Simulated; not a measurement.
# H4NF: relaxation and properties, part 2 of 2

This session takes H4NF and sets out to relax cell and atoms.

DFT PBE+D3(BJ), scalar-relativistic, plane waves, PAW.

## Step 4: Relaxing cell and atoms

input.yaml

```yaml
crystal:
  lattice:
    - [4.4380112142, 0.0, 0.0]
    - [-2.2190056071, 3.8434304538, 0.0]
    - [0.0, 0.0, 7.1770224695]
  atoms:
    - { symbol: H, position: [0.3333333333, 0.6666666667, 0.2275502729] }
    - { symbol: H, position: [0.6666666667, 0.3333333333, 0.7275502729] }
    - { symbol: H, position: [0.4620389897, 0.5379610103, 0.4228775187] }
    - { symbol: H, position: [0.9240779795, 0.4620389897, 0.9228775187] }
    - { symbol: H, position: [0.4620389897, 0.9240779795, 0.4228775187] }
    - { symbol: H, position: [0.5379610103, 0.4620389897, 0.9228775187] }
    - { symbol: H, position: [0.0759220205, 0.5379610103, 0.4228775187] }
    - { symbol: H, position: [0.5379610103, 0.0759220205, 0.9228775187] }
    - { symbol: "N", position: [0.3333333333, 0.6666666667, 0.3741115713] }
    - { symbol: "N", position: [0.6666666667, 0.3333333333, 0.8741115713] }
    - { symbol: F, position: [0.3333333333, 0.6666666667, -0.0017944003] }
    - { symbol: F, position: [0.6666666667, 0.3333333333, 0.4982055997] }
basis:
  ecutwfc: 420
kpoints:
  mp_grid: { grid: [6, 6, 4] }
hamiltonian:
  xc: pbe
  dispersion: d3bj
scf:
  occupations: { method: gaussian, width: 0.02 }
output:
  forces: true
  stress: true
  eigenvalues: true
relax:
  adjacent_minimum: "off"
  f_tol: 0.005
  max_steps: 80
  cell: { stress_tol: 0.05 }
```

Run with:

```
dft run input.yaml --threads 4 --pin off --max-ram 10240MiB --backend cpu --events-out ev --progress --plain --runs-dir out
```

Standard output:

```text
Warning: RAYON_NUM_THREADS=4 ignored (pool sized by the plan → 4); use --threads N
Engine: dft, x86_64-unknown-linux-gnu
Pseudopotentials: kind: paw
Pseudopotential: H, paw, valence charge 1, recommended cutoff 420 eV (normal), H.paw
Pseudopotential: N, paw, valence charge 5, recommended cutoff 420 eV (normal), N.paw
Pseudopotential: F, paw, valence charge 7, recommended cutoff 420 eV (normal), F.paw
Functional definition: PBE
  parameter kappa = 0.804
  parameter beta = 0.06672455060314922
  exchange = pbe_x(kappa = kappa, mu = beta*pi^2/3)
  correlation = pbe_c(beta = beta)
Crystal: 12 atoms, lattice volume = 122.420 Å³
Basis set: ecut = 420 eV, 2357 PW (Γ), exchange–correlation on 60×60×96 points (8 copies of the dense FFT grid, shifted against one another)
Bands: 28, of which v1, the nominal top of the filled ones, is band 16 counted from 1 (15 counted from 0)
Symmetry: 12 space group operations
Space group: P63mc (ITA 186), of the structure as read, at distance tolerance 5.0e-5 Å
k-points: 21 of 144 (time reversal used)
Non-local potential: H, projectors of the file, l = 0: 2, l = 1: 1
Non-local potential: N, projectors of the file, l = 0: 2, l = 1: 2, l = 2: 1
Non-local potential: F, projectors of the file, l = 0: 2, l = 1: 2, l = 2: 1
PAW form: soft (Blöchl's): semilocal exchange-correlation on the pseudo side does not see the compensation charge
PAW one-centre angular grid: H, 110 points (default); XC on 64 Gauss nodes
PAW one-centre angular grid: N, 110 points (default); XC on 64 Gauss nodes
PAW one-centre angular grid: F, 110 points (default); XC on 64 Gauss nodes
Initial density: superposition of atomic densities (neutral atoms: chi_scale 0, normalization atom), corrected by the library's trained network
Initial wavefunctions: pseudopotential atomic-orbital guess
Functional: x = pbe(κ = 0.804, μ = 0.2195149727645171), c = pbe(β = 0.06672455060314922)
SCF iter   1: F=—  HF=-2517.678503 eV  |F-HF|=—  |Δ(HF+E_count)|=         —  Δρ=6.31e-4  dr2=1.38e-4  ethr=1.77e-3  ⟨swp⟩=6.6  Hψ=3032  notcnv=0  defer=8
preconditioner: auto → Resta (q_TF=auto, 2.182 Å⁻¹)  ε∞=2.1  [insulator: Δε(μ)=5.981 eV  Ē_g=18.025 eV  σ=0.020 eV  W_gap=1.00  n_scr=22 (ndim 8)  ℏωp=19.0 eV  f_vac=0.358  D(μ)=0.00/eV (n_scr^D=0)  ε∞_Penn≈2.1]
SCF iter   2: F=—  HF=-2517.672952 eV  |F-HF|=—  |Δ(HF+E_count)|=   5.55e-3  Δρ=3.51e-4  dr2=7.30e-5  ethr=4.32e-7  ⟨swp⟩=2.3  Hψ=1265  notcnv=0  defer=122
SCF iter   3: F=—  HF=-2517.672747 eV  |F-HF|=—  |Δ(HF+E_count)|=   2.04e-4  Δρ=3.24e-4  dr2=9.78e-5  ethr=2.28e-7  ⟨swp⟩=2.2  Hψ=962  notcnv=0  defer=122
SCF iter   4: F=—  HF=-2517.672722 eV  |F-HF|=—  |Δ(HF+E_count)|=   2.55e-5  Δρ=6.68e-5  dr2=3.95e-6  ethr=2.28e-7  ⟨swp⟩=2.0  Hψ=724  notcnv=0  defer=122
SCF iter   5: F=—  HF=-2517.672722 eV  |F-HF|=—  |Δ(HF+E_count)|=   6.41e-8  Δρ=1.55e-5  dr2=1.98e-7  ethr=1.23e-8  ⟨swp⟩=2.1  Hψ=760  notcnv=0  defer=122
SCF iter   6: F=-2517.672722 eV  HF=-2517.672722 eV  |F-HF|=7.86e-8  |Δ(HF+E_count)|=   1.73e-7  Δρ=1.03e-5  dr2=9.95e-8  ethr=3.13e-10  ⟨swp⟩=9.9  Hψ=3034  notcnv=0
SCF 1 converged in 6 iterations: F = -2517.672722 eV  dr2 = 9.95e-8
relax step   1: F+E_penalty+E_count = -2517.67272205 eV  Δ(F+E_penalty+E_count) = +0.000e0 eV  max|allowed force component| = 4.844e-2 eV/Å  Δτ_max = 0.0000 Å  P = +0.042 GPa  Ω = 122.420 Å³  (6 SCF iters, dr2 threshold 1.00e-7 eV, accepted)
Crystal: 12 atoms, lattice volume = 122.258 Å³
Initial density: handed on by an earlier stage of this run
Initial wavefunctions: those handed on with the density
iter 1 solved again at ethr=1.18e-7 eV; its pass at ethr=3.10e-3 eV (dr2=3.78e-5 eV) is discarded
SCF iter   1: F=—  HF=-2517.673529 eV  |F-HF|=—  |Δ(HF+E_count)|=         —  Δρ=1.93e-4  dr2=4.25e-5  ethr=1.18e-7  ⟨swp⟩=2.0  Hψ=2518  notcnv=0
preconditioner: auto → Resta (q_TF=auto, 2.182 Å⁻¹)  ε∞=2.1  [insulator: Δε(μ)=5.990 eV  Ē_g=18.032 eV  σ=0.020 eV  W_gap=1.00  n_scr=22 (ndim 8)  ℏωp=19.0 eV  f_vac=0.356  D(μ)=0.00/eV (n_scr^D=0)  ε∞_Penn≈2.1]
SCF iter   2: F=—  HF=-2517.673598 eV  |F-HF|=—  |Δ(HF+E_count)|=   6.91e-5  Δρ=1.33e-4  dr2=1.15e-5  ethr=1.18e-7  ⟨swp⟩=2.0  Hψ=758  notcnv=0
SCF iter   3: F=—  HF=-2517.673597 eV  |F-HF|=—  |Δ(HF+E_count)|=   1.58e-6  Δρ=4.96e-5  dr2=2.94e-6  ethr=3.59e-8  ⟨swp⟩=2.0  Hψ=713  notcnv=0
SCF iter   4: F=-2517.673596 eV  HF=-2517.673596 eV  |F-HF|=1.01e-8  |Δ(HF+E_count)|=   5.72e-7  Δρ=7.65e-6  dr2=5.56e-8  ethr=4.58e-10  ⟨swp⟩=3.4  Hψ=2254  notcnv=0
SCF 2 converged in 4 iterations: F = -2517.673596 eV  dr2 = 5.56e-8
relax step   2: F+E_penalty+E_count = -2517.67359627 eV  Δ(F+E_penalty+E_count) = -8.742e-4 eV  max|allowed force component| = 2.592e-2 eV/Å  Δτ_max = 0.0014 Å  P = +0.018 GPa  Ω = 122.258 Å³  energy of the carried Pulay correction = +5.553e-4 eV  (4 SCF iters, dr2 threshold 1.47e-7 eV, accepted)
Crystal: 12 atoms, lattice volume = 122.083 Å³
iter 1 solved again at ethr=1.82e-7 eV; its pass at ethr=3.10e-3 eV (dr2=5.83e-5 eV) is discarded
SCF iter   1: F=—  HF=-2517.674363 eV  |F-HF|=—  |Δ(HF+E_count)|=         —  Δρ=2.97e-4  dr2=5.85e-5  ethr=1.82e-7  ⟨swp⟩=2.1  Hψ=2522  notcnv=0
preconditioner: auto → Resta (q_TF=auto, 2.183 Å⁻¹)  ε∞=2.1  [insulator: Δε(μ)=5.994 eV  Ē_g=18.036 eV  σ=0.020 eV  W_gap=1.00  n_scr=22 (ndim 8)  ℏωp=19.0 eV  f_vac=0.355  D(μ)=0.00/eV (n_scr^D=0)  ε∞_Penn≈2.1]
SCF iter   2: F=—  HF=-2517.674416 eV  |F-HF|=—  |Δ(HF+E_count)|=   5.32e-5  Δρ=1.76e-4  dr2=1.60e-5  ethr=1.82e-7  ⟨swp⟩=2.1  Hψ=761  notcnv=0
SCF iter   3: F=—  HF=-2517.674416 eV  |F-HF|=—  |Δ(HF+E_count)|=   2.73e-7  Δρ=7.18e-5  dr2=4.56e-6  ethr=4.99e-8  ⟨swp⟩=2.0  Hψ=894  notcnv=0
SCF iter   4: F=—  HF=-2517.674415 eV  |F-HF|=—  |Δ(HF+E_count)|=   7.88e-7  Δρ=9.90e-6  dr2=7.89e-8  ethr=1.42e-8  ⟨swp⟩=2.3  Hψ=732  notcnv=0
SCF iter   5: F=-2517.674415 eV  HF=-2517.674415 eV  |F-HF|=7.75e-9  |Δ(HF+E_count)|=  8.02e-10  Δρ=3.24e-6  dr2=9.05e-9  ethr=1.31e-10  ⟨swp⟩=5.6  Hψ=2534  notcnv=0
SCF 3 converged in 5 iterations: F = -2517.674415 eV  dr2 = 9.05e-9
relax step   3: F+E_penalty+E_count = -2517.67441487 eV  Δ(F+E_penalty+E_count) = -8.186e-4 eV  max|allowed force component| = 1.436e-2 eV/Å  Δτ_max = 0.0033 Å  P = -0.006 GPa  Ω = 122.083 Å³  energy of the carried Pulay correction = +1.157e-3 eV  (5 SCF iters, dr2 threshold 4.20e-8 eV, accepted)
Crystal: 12 atoms, lattice volume = 122.092 Å³
iter 1 solved again at ethr=4.87e-9 eV; its pass at ethr=3.10e-3 eV (dr2=1.56e-6 eV) is discarded
SCF iter   1: F=—  HF=-2517.674346 eV  |F-HF|=—  |Δ(HF+E_count)|=         —  Δρ=7.48e-5  dr2=1.48e-6  ethr=4.87e-9  ⟨swp⟩=2.6  Hψ=2626  notcnv=0
preconditioner: auto → Resta (q_TF=auto, 2.183 Å⁻¹)  ε∞=2.1  [insulator: Δε(μ)=5.995 eV  Ē_g=18.036 eV  σ=0.020 eV  W_gap=1.00  n_scr=22 (ndim 8)  ℏωp=19.0 eV  f_vac=0.356  D(μ)=0.00/eV (n_scr^D=0)  ε∞_Penn≈2.1]
SCF iter   2: F=—  HF=-2517.674398 eV  |F-HF|=—  |Δ(HF+E_count)|=   5.30e-5  Δρ=3.93e-5  dr2=4.40e-7  ethr=4.62e-9  ⟨swp⟩=2.0  Hψ=962  notcnv=0
SCF iter   3: F=—  HF=-2517.674399 eV  |F-HF|=—  |Δ(HF+E_count)|=   2.02e-7  Δρ=1.87e-5  dr2=2.72e-7  ethr=1.38e-9  ⟨swp⟩=2.7  Hψ=924  notcnv=0
SCF iter   4: F=-2517.674399 eV  HF=-2517.674399 eV  |F-HF|=1.90e-10  |Δ(HF+E_count)|=   6.97e-8  Δρ=2.00e-6  dr2=2.21e-9  ethr=4.02e-11  ⟨swp⟩=3.6  Hψ=2094  notcnv=0
SCF 4 converged in 4 iterations: F = -2517.674399 eV  dr2 = 2.21e-9
relax step   4: F+E_penalty+E_count = -2517.67439862 eV  Δ(F+E_penalty+E_count) = +1.625e-5 eV  max|allowed force component| = 3.712e-3 eV/Å  Δτ_max = 0.0010 Å  P = -0.003 GPa  Ω = 122.092 Å³  energy of the carried Pulay correction = +1.125e-3 eV  (4 SCF iters, dr2 threshold 1.29e-8 eV, accepted)
Initial wavefunctions: pseudopotential atomic-orbital guess (no wavefunctions were taken with the density)
iter 1 solved again at ethr=6.49e-8 eV; its pass at ethr=3.10e-3 eV (dr2=2.08e-5 eV) is discarded
SCF iter   1: F=—  HF=-2517.673161 eV  |F-HF|=—  |Δ(HF+E_count)|=         —  Δρ=2.45e-5  dr2=1.14e-7  ethr=6.49e-8  ⟨swp⟩=3.1  Hψ=4618  notcnv=0
preconditioner: auto → Resta (q_TF=auto, 2.183 Å⁻¹)  ε∞=2.1  [insulator: Δε(μ)=5.995 eV  Ē_g=18.036 eV  σ=0.020 eV  W_gap=1.00  n_scr=22 (ndim 8)  ℏωp=19.0 eV  f_vac=0.355  D(μ)=0.00/eV (n_scr^D=0)  ε∞_Penn≈2.1]
SCF iter   2: F=—  HF=-2517.673213 eV  |F-HF|=—  |Δ(HF+E_count)|=   5.25e-5  Δρ=1.18e-5  dr2=2.95e-8  ethr=3.56e-10  ⟨swp⟩=3.0  Hψ=1085  notcnv=0
SCF iter   3: F=—  HF=-2517.673213 eV  |F-HF|=—  |Δ(HF+E_count)|=   3.34e-8  Δρ=5.04e-6  dr2=4.53e-9  ethr=9.23e-11  ⟨swp⟩=2.8  Hψ=918  notcnv=0
SCF iter   4: F=—  HF=-2517.673213 eV  |F-HF|=—  |Δ(HF+E_count)|=   9.84e-9  Δρ=1.21e-6  dr2=1.02e-9  ethr=1.42e-11  ⟨swp⟩=2.2  Hψ=843  notcnv=0
SCF iter   5: F=-2517.673213 eV  HF=-2517.673213 eV  |F-HF|=4.00e-11  |Δ(HF+E_count)|=  1.91e-10  Δρ=3.22e-7  dr2=6.83e-11  ethr=1.00e-12  ⟨swp⟩=3.4  Hψ=2156  notcnv=0
SCF 5 converged in 5 iterations: F = -2517.673213 eV  dr2 = 6.83e-11
relax step   5: F+E_penalty+E_count = -2517.67321329 eV  Δ(F+E_penalty+E_count) = +1.185e-3 eV  max|allowed force component| = 3.630e-3 eV/Å  Δτ_max = 0.0000 Å  P = -0.016 GPa  Ω = 122.092 Å³  stress off target by 1.90e-2 GPa  SCF on the basis re-selected at this cell (its energy is not comparable with the rows above)  (5 SCF iters)
basis re-selected at this cell: Δ(F+E_penalty+E_count) = +1.185e-3 eV, ΔP = -0.013 GPa vs the last step (what re-selecting the basis moved, of the pressure what is left beyond the Pulay correction that the steps carried, after the strain that the cell walked since its last selection, with what the two solves' SCF thresholds leave and, on support functions, any second-order correction that the steps lacked; it is no measure of the basis error at this ecutwfc). This SCF's stress stands 1.90e-2 GPa from its target on what of the cell is left free (relax.cell.stress_tol is 5.00e-2 GPa) and its largest allowed force component is 3.63e-3 eV/Å (relax.f_tol is 5.00e-3 eV/Å): within both
SCF converged after 5 iterations
Free energy (F): -2517.673213 eV
Harris-Foulkes:  -2517.673213 eV  (|F-HF|=4.00e-11)
Internal energy: -2517.673213 eV  (E = F + TS)
E sigma→0 (E₀):  -2517.673213 eV
Fermi energy:    -0.303006 eV
--- Per-component energies (eV) ---
  E_band       = -306.512623
  E_kinetic    = 788.093567
  E_local      = -2692.699333  (includes V_loc(G=0)·N_el)
  E_nonlocal   = 251.507313
  E_hartree    = 986.501142
  E_xc         = -351.016650
  E_vxc        = -449.091472  (∫ρ·V_xc dr)
  E_paw        = -661.405009  (= ΣΔE_a)
  E_vpaw       = -177.319700  (= ΣTr[D̂ρ^β])
  E_aug_tail   = -0.005154  (compensation charges beyond the density's cutoff)
  E_ewald      = -838.239085
  E_disp       = -0.410003  (pairwise vdW)
  E_smearing   = -0.000000  (= −TS)
  E_closure    = -0.000000  (closes the sum)
  Σ components = -2517.673213   (vs F -2517.673213, Δ=0.00e0)
--- Forces (eV/Å), atoms counted from 1 ---
  atom   1  H     -0.00000000     0.00000000     0.00362544
  atom   2  H      0.00000000    -0.00000000     0.00362544
  atom   3  H     -0.00098167     0.00056677    -0.00020551
  atom   4  H     -0.00098167    -0.00056677    -0.00020551
  atom   5  H     -0.00000000    -0.00113354    -0.00020551
  atom   6  H      0.00098167    -0.00056677    -0.00020551
  atom   7  H      0.00098167     0.00056677    -0.00020551
  atom   8  H      0.00000000     0.00113354    -0.00020551
  atom   9  N     -0.00000000     0.00000000    -0.00187476
  atom  10  N      0.00000000    -0.00000000    -0.00187476
  atom  11  F     -0.00000000     0.00000000    -0.00116027
  atom  12  F      0.00000000    -0.00000000    -0.00116027
  max |Σ_I F_I| component: 5.22e-5 eV/Å
--- Stress (GPa, compression-positive) ---
       -0.018973       0.000000      -0.000000
        0.000000      -0.018973       0.000000
       -0.000000       0.000000      -0.011256
  P = ⅓ Tr σ = -0.0164 GPa (-0.164 kbar)
--- Band table (eV; the first three rows and the last of 21) ---
  k-point 0: bands = ["-22.6167", "-22.5231", "-18.4602", "-18.2934", "-8.2886", "-8.2886", "-8.1554", "-8.1554", "-8.1437", "-8.1410", "-3.8207", "-3.7480", "-3.7480", "-3.7286", "-3.5539", "-3.5539", "2.6944", "5.3872", "6.0596", "9.1828", "9.2468", "9.2468", "9.5467", "9.5467", "10.1768", "10.4117", "10.4117", "12.0901"]
  k-point 1: bands = ["-22.6034", "-22.5372", "-18.4359", "-18.3180", "-8.2700", "-8.2700", "-8.1761", "-8.1761", "-8.1353", "-8.1336", "-3.8356", "-3.7726", "-3.7194", "-3.7194", "-3.5824", "-3.5824", "2.9716", "4.6269", "6.8915", "8.9505", "9.2785", "9.2785", "9.4895", "9.4895", "10.4705", "10.6427", "10.6427", "11.5843"]
  k-point 2: bands = ["-22.5707", "-22.5707", "-18.3769", "-18.3769", "-8.2237", "-8.2237", "-8.2237", "-8.2237", "-8.1258", "-8.1258", "-3.8327", "-3.8327", "-3.6505", "-3.6505", "-3.6505", "-3.6505", "3.6906", "3.6906", "8.0594", "8.0594", "9.3720", "9.3720", "9.3720", "9.3720", "11.0470", "11.0470", "11.2625", "11.2625"]
  k-point 20: bands = ["-22.5007", "-22.5007", "-18.5046", "-18.5046", "-8.4691", "-8.4691", "-8.3139", "-8.3139", "-7.8971", "-7.8971", "-4.0668", "-4.0668", "-3.4656", "-3.4656", "-3.4065", "-3.4065", "5.7129", "5.7129", "6.7767", "6.7767", "7.5462", "7.5462", "9.5860", "9.5860", "9.6548", "9.6548", "10.8174", "10.8174"]
--- Relaxed structure (4 steps of the walk, 4 accepted, 1 SCFs on fresh bases) ---
  F+E_penalty+E_count = -2517.67321329 eV   max|allowed force component| = 3.630e-3 eV/Å   (the final SCF, on the basis selected at the relaxed cell)
  cell:  # Å, volume = 122.0925 Å³
    - [4.432111049509247, 2.183499567741972e-19, -4.1255855284094475e-21]
    - [-2.2160555247546236, 3.8383207612687182, 2.062792764204525e-21]
    - [-6.671776750454065e-21, 0.0, 7.176902281454851]
  atoms:
    - { symbol: H, position: [0.33333333333333337, 0.6666666666666669, 0.22785394158264996] }
    - { symbol: H, position: [0.6666666666666667, 0.33333333333333337, 0.72785394158265] }
    - { symbol: H, position: [0.4624930037530547, 0.5375069962469453, 0.4229494330868878] }
    - { symbol: H, position: [0.9249860075061094, 0.4624930037530547, 0.9229494330868878] }
    - { symbol: H, position: [0.46249300375305463, 0.9249860075061095, 0.4229494330868878] }
    - { symbol: H, position: [0.5375069962469454, 0.4624930037530547, 0.9229494330868878] }
    - { symbol: H, position: [0.07501399249389065, 0.5375069962469453, 0.4229494330868878] }
    - { symbol: H, position: [0.5375069962469452, 0.07501399249389062, 0.9229494330868878] }
    - { symbol: N, position: [0.33333333333333337, 0.6666666666666669, 0.37434949724915] }
    - { symbol: N, position: [0.6666666666666667, 0.33333333333333337, 0.8743494972491499] }
    - { symbol: F, position: [0.33333333333333337, 0.6666666666666669, -0.002551738092463171] }
    - { symbol: F, position: [0.6666666666666667, 0.33333333333333337, 0.49744826190753677] }
```

Run time: 7 s. Hardware: 4 threads of Intel Xeon Platinum 8375C at 2.90GHz (Ice Lake), shared host; peak memory 0.48 GiB.

Step by step:

```csv
step,energy from step 1 (eV/cell),largest force component (eV/Å),pressure (GPa),volume (Å³)
1,0.0000,0.0484,0.04,122.42
2,-0.0009,0.0259,0.02,122.26
3,-0.0017,0.0144,-0.01,122.08
4,-0.0017,0.0037,0.00,122.09
5,-0.0005,0.0036,-0.02,122.09
```

Step 1 is the start. Step 5 repeats the geometry before it on a plane-wave basis chosen anew for that cell, so its energy need not be comparable with the rows above.

|  | before | after | change |
| --- | --- | --- | --- |
| a (Å) | 4.438 | 4.432 | -0.1 % |
| b (Å) | 4.438 | 4.432 | -0.1 % |
| c (Å) | 7.177 | 7.177 | 0.0 % |
| volume (Å³/atom) | 10.20 | 10.17 | -0.3 % |
| shortest distance (Å) | 1.049 | 1.051 | +0.2 % |
| space group (0.01 Å) | P6_3mc | P6_3mc | same |

The run keeps the 12 symmetry operations of the start, so it could not have lowered the symmetry.

## Step 5: What came out

What follows sums up all 2 parts.

```
            quantity                                                                       value
        relaxed cell  a = 4.432 Å, b = 4.432 Å, c = 7.177 Å, α = 90.00°, β = 90.00°, γ = 120.00°
space group (0.01 Å)                                                            P6_3mc (No. 186)
              volume                                                               10.17 Å³/atom
```

**Reading.** Relaxation left the volume within 0.5 % of the start.
